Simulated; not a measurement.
# Nudged elastic band run: LiMg8O8, charge +1

Input file:

```yaml
crystal:
  lattice:
    - [0.0, 4.227, 4.227]
    - [4.227, 0.0, 4.227]
    - [4.227, 4.227, 0.0]
  atoms:
    - { symbol: Mg, position: [0.03422067, -0.01102148, -0.01209406] }
    - { symbol: O, position: [0.25769376, 0.24783352, 0.24672588] }
    - { symbol: Mg, position: [0.00010207, 0.00064911, 0.4991318] }
    - { symbol: O, position: [0.24998395, 0.25102812, 0.74898874] }
    - { symbol: Mg, position: [0.00010237, 0.50020064, -0.00042025] }
    - { symbol: O, position: [0.24997714, 0.75007834, 0.24995206] }
    - { symbol: Mg, position: [0.00010178, 0.50020051, 0.49913193] }
    - { symbol: O, position: [0.24998356, 0.75008432, 0.74898811] }
    - { symbol: Mg, position: [0.48887969, -0.01102177, -0.0120942] }
    - { symbol: O, position: [0.74773126, 0.24783341, 0.24672574] }
    - { symbol: Mg, position: [0.48889694, -0.01100399, 0.5331951] }
    - { symbol: O, position: [0.74774013, 0.24784199, 0.75666233] }
    - { symbol: Mg, position: [0.4888782, 0.53432373, -0.01209503] }
    - { symbol: O, position: [0.74773063, 0.75779833, 0.24672495] }
    - { symbol: Mg, position: [0.5005509, 0.50020046, 0.49913196] }
    - { symbol: O, position: [0.75092899, 0.75008425, 0.74898801] }
    - { symbol: Li, position: [0.62523035, 0.12533451, 0.12418902] }
total_charge: 1
basis:
  ecutwfc: 420.0
kpoints:
  mp_grid: { grid: [2, 2, 2] }
hamiltonian:
  xc: pbe
  dispersion: d3bj
  pseudopotentials: { kind: paw, paw: { folder: soft_1 } }
scf:
  occupations: { method: gaussian, width: 0.02 }
  lower_state_search: "off"
neb:
  images: 5
  f_tol: 0.05
  initial_path: linear
  max_iterations: 71
  spring: 10.0
  final_atoms:
    - { symbol: Mg, position: [-0.00017417, 0.00136563, -0.0007755] }
    - { symbol: O, position: [0.25220117, 0.2537829, 0.24206285] }
    - { symbol: Mg, position: [-0.00017459, 0.00136572, 0.49964998] }
    - { symbol: O, position: [0.25220119, 0.25378317, 0.7520211] }
    - { symbol: Mg, position: [-0.03427248, 0.51259892, 0.01087001] }
    - { symbol: O, position: [0.24898814, 0.75152806, 0.24977575] }
    - { symbol: Mg, position: [-0.00017189, 0.50093008, 0.49965385] }
    - { symbol: O, position: [0.25219456, 0.74384363, 0.75201483] }
    - { symbol: Mg, position: [0.51103729, -0.03269103, 0.01086033] }
    - { symbol: O, position: [0.7499599, 0.25054718, 0.24978033] }
    - { symbol: Mg, position: [0.4993982, 0.00136526, 0.49965143] }
    - { symbol: O, position: [0.74224435, 0.25378222, 0.75202072] }
    - { symbol: Mg, position: [0.51104761, 0.51259868, 0.01087213] }
    - { symbol: O, position: [0.74995402, 0.75152706, 0.24977513] }
    - { symbol: Mg, position: [0.51104722, 0.51259871, 0.46554881] }
    - { symbol: O, position: [0.74995423, 0.75152729, 0.74881086] }
    - { symbol: Li, position: [0.37470787, 0.37630311, -0.12547184] }
  order_check: true
```

Command:

```bash
$ dft run input.yaml --threads 1 --pin off --max-ram 3072MiB --backend cpu --events-out ev --progress --plain --runs-dir out
```

Output, in part (warnings, iteration lines):

```
NEB end point (image 0): max|allowed force component| = 1.684e-2 eV/Å (the criterion of neb.relax_end_points is 1.000e-2)
NEB end point (image 6): max|allowed force component| = 1.721e-2 eV/Å (the criterion of neb.relax_end_points is 1.000e-2)
NEB iter   1: max|band force component| = 3.154e0 eV/Å  barrier→ = 3.4290 eV  barrier← = 3.4289 eV  Δτ_max = 0.0541 Å  (56 SCF iters)
NEB iter   2: max|band force component| = 2.549e0 eV/Å  barrier→ = 2.6812 eV  barrier← = 2.6812 eV  Δτ_max = 0.1417 Å  (32 SCF iters)
NEB iter   3: max|band force component| = 4.733e-1 eV/Å  barrier→ = 1.7381 eV  barrier← = 1.7381 eV  CI = image 3  Δτ_max = 0.0487 Å  (39 SCF iters)
NEB iter   4: max|band force component| = 4.009e-1 eV/Å  barrier→ = 1.7184 eV  barrier← = 1.7184 eV  CI = image 3  Δτ_max = 0.0191 Å  (34 SCF iters)
NEB iter   5: max|band force component| = 4.425e-2 eV/Å  barrier→ = 1.6889 eV  barrier← = 1.6889 eV  CI = image 3  CI's point: of higher order  Δτ_max = 0.2000 Å  (185 SCF iters)
NEB iter   6: max|band force component| = 4.565e-1 eV/Å  barrier→ = 1.6881 eV  barrier← = 1.6881 eV  CI = image 3  Δτ_max = 0.0116 Å  (37 SCF iters)
NEB iter   7: max|band force component| = 2.938e-1 eV/Å  barrier→ = 1.6717 eV  barrier← = 1.6717 eV  CI = image 3  Δτ_max = 0.0300 Å  (28 SCF iters)
NEB iter   8: max|band force component| = 1.433e-1 eV/Å  barrier→ = 1.6598 eV  barrier← = 1.6598 eV  CI = image 3  Δτ_max = 0.0222 Å  (32 SCF iters)
NEB iter   9: max|band force component| = 1.934e-1 eV/Å  barrier→ = 1.6540 eV  barrier← = 1.6540 eV  CI = image 3  Δτ_max = 0.0111 Å  (30 SCF iters)
NEB iter  10: max|band force component| = 1.431e-1 eV/Å  barrier→ = 1.6505 eV  barrier← = 1.6505 eV  CI = image 3  Δτ_max = 0.0158 Å  (30 SCF iters)
NEB iter  11: max|band force component| = 9.305e-2 eV/Å  barrier→ = 1.6478 eV  barrier← = 1.6478 eV  CI = image 3  Δτ_max = 0.0088 Å  (30 SCF iters)
NEB iter  12: max|band force component| = 5.667e-2 eV/Å  barrier→ = 1.6467 eV  barrier← = 1.6467 eV  CI = image 3  Δτ_max = 0.0069 Å  (25 SCF iters)
NEB iter  13: max|band force component| = 4.010e-2 eV/Å  barrier→ = 1.6462 eV  barrier← = 1.6462 eV  CI = image 3  Δτ_max = 0.0056 Å  (24 SCF iters)
NEB iter  14: max|band force component| = 4.245e-2 eV/Å  barrier→ = 1.6458 eV  barrier← = 1.6457 eV  CI = image 3  Δτ_max = 0.0000 Å  (225 SCF iters)
```

The run converged. The band force fell under the threshold earlier too, but the program's further tests of the path sent the band on. By the program's own check the climbing image is a first-order saddle point (lowest curvatures found: -5.83 and 1.39 eV/Å²). Limits of this set-up: coarse k mesh, charged cell in a uniform background, uncorrected.

Final band (atoms are numbered from 1 in the order of the input):

```tsv
image	path coordinate (Å)	energy (eV)	O10–Li17 (Å)	O14–Li17 (Å)	O4–Li17 (Å)
0	0.00	0.00	1.79	1.79	3.51
1	0.43	0.37	1.82	2.01	3.29
2	0.85	1.18	1.95	2.37	3.03
3	1.29	1.65	2.26	2.73	2.73
4	1.71	1.18	2.70	3.03	2.37
5	2.14	0.37	3.13	3.29	2.01
6	2.57	0.00	3.51	3.51	1.79
```

Time of the run: 8.3 min on 1 thread of Arm Neoverse V2, with other jobs on the host, peak memory 0.59 GiB.
